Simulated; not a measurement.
A run of the program:

The input input.yaml:

```yaml
crystal:
  lattice:
    - [3.1401147899, 0.0, 0.0]
    - [-1.570057395, 2.7194191789, 0.0]
    - [0.0, 0.0, 5.77184797]
  atoms:
    - { symbol: In, position: [0.6666666667, 0.3333333333, 0.0] }
    - { symbol: Cd, position: [0.0, 0.0, 0.5] }
hamiltonian:
  xc: pbesol
  pseudopotentials: { kind: paw_fr }
magnetization:
  noncollinear: true
  spin_orbit: true
kpoints:
  mp_grid: { grid: [10, 10, 5] }
  band_path:
    path:
      - [[0.0, 0.0, 0.0], [0.5, 0.0, 0.0], [0.3333333333, 0.3333333333, 0.0], [0.0, 0.0, 0.0], [0.0, 0.0, 0.5], [0.5, 0.0, 0.5], [0.3333333333, 0.3333333333, 0.5], [0.0, 0.0, 0.5]]
      - [[0.5, 0.0, 0.5], [0.5, 0.0, 0.0]]
      - [[0.3333333333, 0.3333333333, 0.0], [0.3333333333, 0.3333333333, 0.5]]
    npoints: 14
scf:
  occupations: { method: fermi_dirac, width: 0.05 }
  n_extra_bands: 6
output:
  forces: true
  stress: true
  eigenvalues: true
  fatbands: false
```

Potentials or basis: built-in PAW.

The run is started by

```bash
$ dft run input.yaml --threads 2 --pin off --max-ram 5632MiB --backend cpu --events-out ev --progress --plain --runs-dir out
```

Hardware: 2 threads of Arm Neoverse V1 (shared host).

Problem. How long does it take, and how much memory?

Solution. Run time: 24 s on 2 threads of Arm Neoverse V1, with other jobs on the host, peak memory 0.54 GiB. Counts: scf iterations 8, plane waves 931, k points 42, bands 39.
